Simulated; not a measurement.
# C₂H₆Cl₂Ti: single points with varied inputs, part 2 of 2

Gaussian basis; the settings change from run to run. Earlier steps stand in the parts before.

## Step 6: wB97X/ANO-RCC-VTZP

Input file in.yaml:

```yaml
crystal:
  periodic: [false, false, false]
  atoms:
    - {symbol: C, position_ang: [-1.618774, 0.229348, 0.241961]}
    - {symbol: Ti, position_ang: [0.218683, 0.553523, -0.568938]}
    - {symbol: C, position_ang: [1.411668, -0.814770, 0.349459]}
    - {symbol: Cl, position_ang: [0.125852, 0.064118, -2.704522]}
    - {symbol: Cl, position_ang: [0.888155, 2.557280, 0.019019]}
    - {symbol: H, position_ang: [-1.568476, 0.388592, 1.323589]}
    - {symbol: H, position_ang: [-2.334262, 0.930249, -0.199382]}
    - {symbol: H, position_ang: [-1.931046, -0.797485, 0.027693]}
    - {symbol: H, position_ang: [2.432851, -0.713030, -0.031074]}
    - {symbol: H, position_ang: [1.402474, -0.634155, 1.428854]}
    - {symbol: H, position_ang: [1.038175, -1.820669, 0.133841]}
basis:
  gaussian: {orbitals: ANO-RCC-VTZP}
hamiltonian: {xc: {name: wB97X}}
```

Launch:

```bash
> dft run in.yaml --threads 4 --pin off --events-out ev --progress --plain --max-ram 11315MiB
```

The log of the run:

```text
Functional definition: wB97X
  name "wB97X"
  cite "Chai & Head-Gordon, J. Chem. Phys. 128, 084106 (2008) doi:10.1063/1.2834918"
  cite "Becke, J. Chem. Phys. 107, 8554 (1997) doi:10.1063/1.475007"
  parameter omega = 0.3/bohr
  parameter cx = 0.157706
  parameter cx1 = 0.726479
  parameter cx2 = 1.04760
  parameter cx3 = -5.70635
  parameter cx4 = 13.2794
  parameter css1 = -4.33879
  parameter css2 = 18.2308
  parameter css3 = -31.7430
  parameter css4 = 17.2901
  parameter cos1 = 2.37031
  parameter cos2 = -11.3995
  parameter cos3 = 6.58405
  parameter cos4 = -3.78132
  # The coefficients of nought are those of the uniform gas.
  exchange = spin_sum(e_x_unif_sr(omega)*poly(b97_u_x, 1 - cx, cx1, cx2, cx3, cx4)) + cx*exact_x_sr(omega)
      + exact_x_lr(omega)
  correlation = spin_sum(e_c_pw_same_spin*poly(b97_u_same, 1, css1, css2, css3, css4))
      + integral(e_c_pw_opposite_spin*poly(b97_u_opposite, 1, cos1, cos2, cos3, cos4))
2017 factors; their error is unknown
468 factors; integrals over basis functions are off by at most 4.6e-6 eV
mean field evaluation 1: about -50525.2611 eV, gradient 6.4e1 eV
mean field evaluation 2: about -50495.5340 eV, gradient 1.6e2 eV
mean field evaluation 4: about -50534.8094 eV, gradient 8.2e0 eV
mean field evaluation 8: about -50534.9589 eV, gradient 2.0e-1 eV
mean field evaluation 16: about -50535.0334 eV, gradient 3.9e-4 eV
mean field -50535.03337521 eV, -1857.1282226631 hartree, gradient 4.1e-5 eV, S^2 0.000000; 0 other end points of the search recorded, 0 dependent functions left out
reference -50535.03331381 eV, -1857.1282204066 hartree; 37, 37 occupied and 234, 234 virtual orbitals, 2017 factors
Total energy: -50535.03331381 eV, -1857.1282204066 hartree
Relativity: scalar
```

Wall time 13 s (4 threads of Intel Xeon 6975P-C, shared host); peak memory 1.2 GiB.

## Step 7: CAM-B3LYP/STO-3G

Options: D4 dispersion, the search for lower states set to off.

in.yaml, as its differences from that of step 6:

```diff
@@ -15,3 +15,4 @@
 basis:
-  gaussian: {orbitals: ANO-RCC-VTZP}
-hamiltonian: {xc: {name: wB97X}}
+  gaussian: {orbitals: STO-3G}
+hamiltonian: {xc: {name: CAM-B3LYP}, dispersion: d4}
+scf: {lower_state_search: off}
```

Launched as before.

The log of the run:

```text
Functional definition: CAM-B3LYP
  name "CAM-B3LYP"
  cite "Yanai, Tew & Handy, Chem. Phys. Lett. 393, 51 (2004) doi:10.1016/j.cplett.2004.06.011"
  cite "Iikura, Tsuneda, Yanai & Hirao, J. Chem. Phys. 115, 3540 (2001) doi:10.1063/1.1383587"
  cite "Becke, Phys. Rev. A 38, 3098 (1988) doi:10.1103/PhysRevA.38.3098"
  cite "Lee, Yang & Parr, Phys. Rev. B 37, 785 (1988) doi:10.1103/PhysRevB.37.785"
  cite "Vosko, Wilk & Nusair, Can. J. Phys. 58, 1200 (1980) doi:10.1139/p80-159"
  parameter alpha = 0.19
  parameter beta = 0.46
  parameter omega = 0.33/bohr
  parameter ac = 0.81
  # Exact exchange under (alpha + beta erf(omega r))/r, Becke's under what is left of 1/r.
  exchange = (1 - alpha - beta)*b88_x + beta*b88_x_sr(omega) + alpha*exact_x + beta*exact_x_lr(omega)
  correlation = (1 - ac)*vwn5_c + ac*lyp_c
these checks for a lower state are left out or cut short: stability, starts, cluster_reference, orbital_swaps, neighbouring_geometries, increment
662 factors; integrals over basis functions are off by at most 1.0e-4 eV
234 factors; integrals over basis functions are off by at most 1.8e-6 eV
mean field evaluation 1: about -49795.7776 eV, gradient 3.3e1 eV
mean field evaluation 2: about -49791.5929 eV, gradient 5.5e1 eV
mean field evaluation 4: about -49800.2344 eV, gradient 9.4e-1 eV
mean field evaluation 8: about -49800.1739 eV, gradient 6.8e-3 eV
mean field evaluation 16: about -49800.1739 eV, gradient 1.2e-6 eV
mean field -49800.17387908 eV, -1830.1226342858 hartree, gradient 1.2e-6 eV, S^2 0.000000; 0 other end points of the search recorded, 0 dependent functions left out
reference -49800.17398864 eV, -1830.1226383123 hartree; 37, 37 occupied and 15, 15 virtual orbitals, 662 factors
Total energy: -49800.43454252 eV, -1830.1322134907 hartree
Checks for a lower state left out: stability, starts, cluster_reference, orbital_swaps, neighbouring_geometries, increment
```

Wall time 0.4 s (4 threads of Intel Xeon 6975P-C, shared host).

## Step 8: SPW92/6-31G*

Options: a grid of angular degree 23.

in.yaml, as its differences from that of step 7:

```diff
@@ -15,4 +15,3 @@
 basis:
-  gaussian: {orbitals: STO-3G}
-hamiltonian: {xc: {name: CAM-B3LYP}, dispersion: d4}
-scf: {lower_state_search: off}
+  gaussian: {orbitals: "6-31G*", final_grid: {core_spheres: 8, valence_spheres: 7, degree: 23}}
+hamiltonian: {xc: {name: SPW92}}
```

The command is unchanged.

The log of the run:

```text
Functional definition: SPW92
  name "SPW92"
  cite "Dirac, Proc. Camb. Phil. Soc. 26, 376 (1930) doi:10.1017/S0305004100016108"
  cite "Slater, Phys. Rev. 81, 385 (1951) doi:10.1103/PhysRev.81.385"
  cite "Perdew & Wang, Phys. Rev. B 45, 13244 (1992) doi:10.1103/PhysRevB.45.13244"
  exchange = slater_x
  correlation = pw_c
1462 factors; their error is unknown
mean field evaluation 1: about -50160.6314 eV, gradient 8.2e1 eV
mean field evaluation 2: about -49807.4512 eV, gradient 4.2e2 eV
mean field evaluation 4: about -50159.1940 eV, gradient 9.6e1 eV
mean field evaluation 8: about -50176.4274 eV, gradient 2.3e-1 eV
mean field -50176.42753378 eV, -1843.9497010623 hartree, gradient 8.3e-6 eV, S^2 0.000000; 0 other end points of the search recorded, 0 dependent functions left out
reference -50176.42761191 eV, -1843.9497039333 hartree; 37, 37 occupied and 79, 79 virtual orbitals, 1462 factors
Total energy: -50176.42761191 eV, -1843.9497039333 hartree
```

Run time: 0.4 s. Hardware: 4 threads of Intel Xeon 6975P-C, shared host.

## Step 9: PBE/def2-TZVP

in.yaml, as its differences from that of step 8:

```diff
@@ -15,3 +15,4 @@
 basis:
-  gaussian: {orbitals: "6-31G*", final_grid: {core_spheres: 8, valence_spheres: 7, degree: 23}}
-hamiltonian: {xc: {name: SPW92}}
+  gaussian: {orbitals: def2-TZVP}
+hamiltonian: {xc: {name: PBE}}
+output: {forces: true}
```

Same command.

The log of the run:

```text
Functional definition: PBE
  name "PBE"
  cite "Perdew, Burke & Ernzerhof, Phys. Rev. Lett. 77, 3865 (1996) doi:10.1103/PhysRevLett.77.3865"
  parent pbe
  parameter kappa = 0.804
  parameter beta = 0.06672455060314922
  exchange = pbe_x(kappa = kappa, mu = beta*pi^2/3)
  correlation = pbe_c(beta = beta)
1549 factors; their error is unknown
mean field evaluation 1: about -50295.0583 eV, gradient 1.0e2 eV
mean field evaluation 2: about -50170.9241 eV, gradient 2.0e2 eV
mean field evaluation 4: about -50317.3372 eV, gradient 2.2e1 eV
mean field evaluation 8: about -50318.7146 eV, gradient 5.1e-1 eV
mean field evaluation 16: about -50318.6869 eV, gradient 3.9e-3 eV
mean field -50318.68693294 eV, -1849.1776375547 hartree, gradient 1.7e-5 eV, S^2 0.000000; 0 other end points of the search recorded, 0 dependent functions left out
the calculation of the forces begins
reference -50318.68698178 eV, -1849.1776393495 hartree; 37, 37 occupied and 180, 180 virtual orbitals, 1549 factors
Total energy: -50318.68698178 eV, -1849.1776393495 hartree
Atom 0 at    -1.618774     0.229348     0.241961 Å, force    -0.062318     0.016738     0.002054 eV/Å
Atom 1 at     0.218683     0.553523    -0.568938 Å, force     0.017505     0.046044    -0.047019 eV/Å
Atom 2 at     1.411668    -0.814770     0.349459 Å, force     0.059168    -0.025153     0.006341 eV/Å
Atom 3 at     0.125852     0.064118    -2.704522 Å, force    -0.002972    -0.032064    -0.227978 eV/Å
Atom 4 at     0.888155     2.557280     0.019019 Å, force     0.072406     0.214361     0.041479 eV/Å
Atom 5 at    -1.568476     0.388592     1.323589 Å, force     0.005998     0.036426     0.235495 eV/Å
Atom 6 at    -2.334262     0.930249    -0.199382 Å, force    -0.171730     0.143397    -0.083111 eV/Å
Atom 7 at    -1.931046    -0.797485     0.027693 Å, force    -0.073026    -0.221977    -0.046817 eV/Å
Atom 8 at     2.432851    -0.713030    -0.031074 Å, force     0.228376     0.005401    -0.069041 eV/Å
Atom 9 at     1.402474    -0.634155     1.428854 Å, force     0.002952     0.037636     0.235369 eV/Å
Atom 10 at     1.038175    -1.820669     0.133841 Å, force    -0.076360    -0.220808    -0.046771 eV/Å
Dipole moment:    -0.094687    -0.248669     0.254092 e Å
```

Run time: 1.6 s. Hardware: 4 threads of Intel Xeon 6975P-C, shared host.

Largest force 0.239 eV/Å, dipole 1.77 D.

## Step 10: HF/aug-cc-pVDZ

This run has relativity set to scalar.

in.yaml, as its differences from that of step 9:

```diff
@@ -15,4 +15,4 @@
 basis:
-  gaussian: {orbitals: def2-TZVP}
-hamiltonian: {xc: {name: PBE}}
+  gaussian: {orbitals: aug-cc-pVDZ}
+hamiltonian: {xc: {name: HF}, pseudopotentials: {relativity: scalar}}
 output: {forces: true}
```

Launched as before.

The log of the run:

```text
Functional definition: HF
  name "HF"
  cite "Fock, Z. Phys. 61, 126 (1930) doi:10.1007/BF01340294"
  parent pbe
  exchange = exact_x
  correlation = 0
2124 factors; integrals over basis functions are off by at most 1.1e-3 eV
mean field evaluation 1: about -50414.9623 eV, gradient 5.4e1 eV
mean field evaluation 2: about -50415.0044 eV, gradient 5.4e1 eV
mean field evaluation 4: about -50422.5156 eV, gradient 8.4e0 eV
mean field evaluation 8: about -50422.8073 eV, gradient 5.0e-1 eV
mean field -50422.80911050 eV, -1853.0040570034 hartree, gradient 2.0e-5 eV, S^2 0.000000; 0 other end points of the search recorded, 0 dependent functions left out
the calculation of the forces begins
reference -50422.80911050 eV, -1853.0040570034 hartree; 37, 37 occupied and 176, 176 virtual orbitals, 2124 factors
Total energy: -50422.80911050 eV, -1853.0040570034 hartree
Relativity: scalar
Atom 0 at    -1.618774     0.229348     0.241961 Å, force     0.055967    -0.070149     0.048482 eV/Å
Atom 1 at     0.218683     0.553523    -0.568938 Å, force    -0.116310    -0.305343     0.312127 eV/Å
Atom 2 at     1.411668    -0.814770     0.349459 Å, force    -0.090180    -0.019888     0.043218 eV/Å
Atom 3 at     0.125852     0.064118    -2.704522 Å, force    -0.032666    -0.161738    -0.650334 eV/Å
Atom 4 at     0.888155     2.557280     0.019019 Å, force     0.203188     0.609494     0.192460 eV/Å
Atom 5 at    -1.568476     0.388592     1.323589 Å, force    -0.065829    -0.027460    -0.055018 eV/Å
Atom 6 at    -2.334262     0.930249    -0.199382 Å, force     0.019910    -0.040375     0.031492 eV/Å
Atom 7 at    -1.931046    -0.797485     0.027693 Å, force    -0.037053     0.066757     0.047935 eV/Å
Atom 8 at     2.432851    -0.713030    -0.031074 Å, force    -0.042472    -0.018797     0.029382 eV/Å
Atom 9 at     1.402474    -0.634155     1.428854 Å, force     0.038167    -0.063370    -0.051320 eV/Å
Atom 10 at     1.038175    -1.820669     0.133841 Å, force     0.067279     0.030869     0.051575 eV/Å
Dipole moment:    -0.121602    -0.319351     0.326352 e Å
```

It took 4.3 s on 4 threads of Intel Xeon 6975P-C, shared host; peak memory 0.84 GiB.

Largest force 0.671 eV/Å, dipole 2.27 D.

## Step 11: All runs side by side

```tsv
level	charge	multiplicity	geometry	functions	energy (eV)	time
SVWN5/def2-mTZVP	0	1	relaxed	133	-50180.829	0.55 s
wB97X/x2c-TZVPPall	0	3	relaxed	294	-50531.107	2.4 min
PBE0-DH/aug-pcseg-2	0	1	relaxed	411	-50320.289	17 s
wB97X-V/aug-pcseg-2	1	2	shaken	411	-50319.654	91 s
wB97X/ANO-RCC-VTZP	0	1	relaxed	271	-50535.033	13 s
CAM-B3LYP/STO-3G	0	1	relaxed	52	-49800.435	0.4 s
SPW92/6-31G*	0	1	relaxed	116	-50176.428	0.4 s
PBE/def2-TZVP	0	1	relaxed	217	-50318.687	1.6 s
HF/aug-cc-pVDZ	0	1	relaxed	213	-50422.809	4.3 s
```

## Step 12: Outcome

The summary covers parts 1 to 2.

```
                                         quantity                        value
                                             runs                            9
                                         quickest      CAM-B3LYP/STO-3G, 0.4 s
                                          slowest  wB97X/x2c-TZVPPall, 2.4 min
spread of total energies, same state and geometry                     734.6 eV
                  dipole, same state and geometry               1.77 to 2.27 D
```

In words: Run time spans a factor of 365, from CAM-B3LYP/STO-3G to wB97X/x2c-TZVPPall. The jobs differ in tasks and options as well as level. The totals spread over 735 eV; they can't be compared across methods or bases. Some of these runs are scalar-relativistic and others not, which shifts the totals of all-electron atoms past neon by several eV an atom and more; core potentials, where a basis has them, take the core out of the total altogether. At the PBE0-D4/def2-TZVP geometry and in the same state, the sound runs without point charges leave forces up to 0.67 eV/Å (HF/aug-cc-pVDZ).
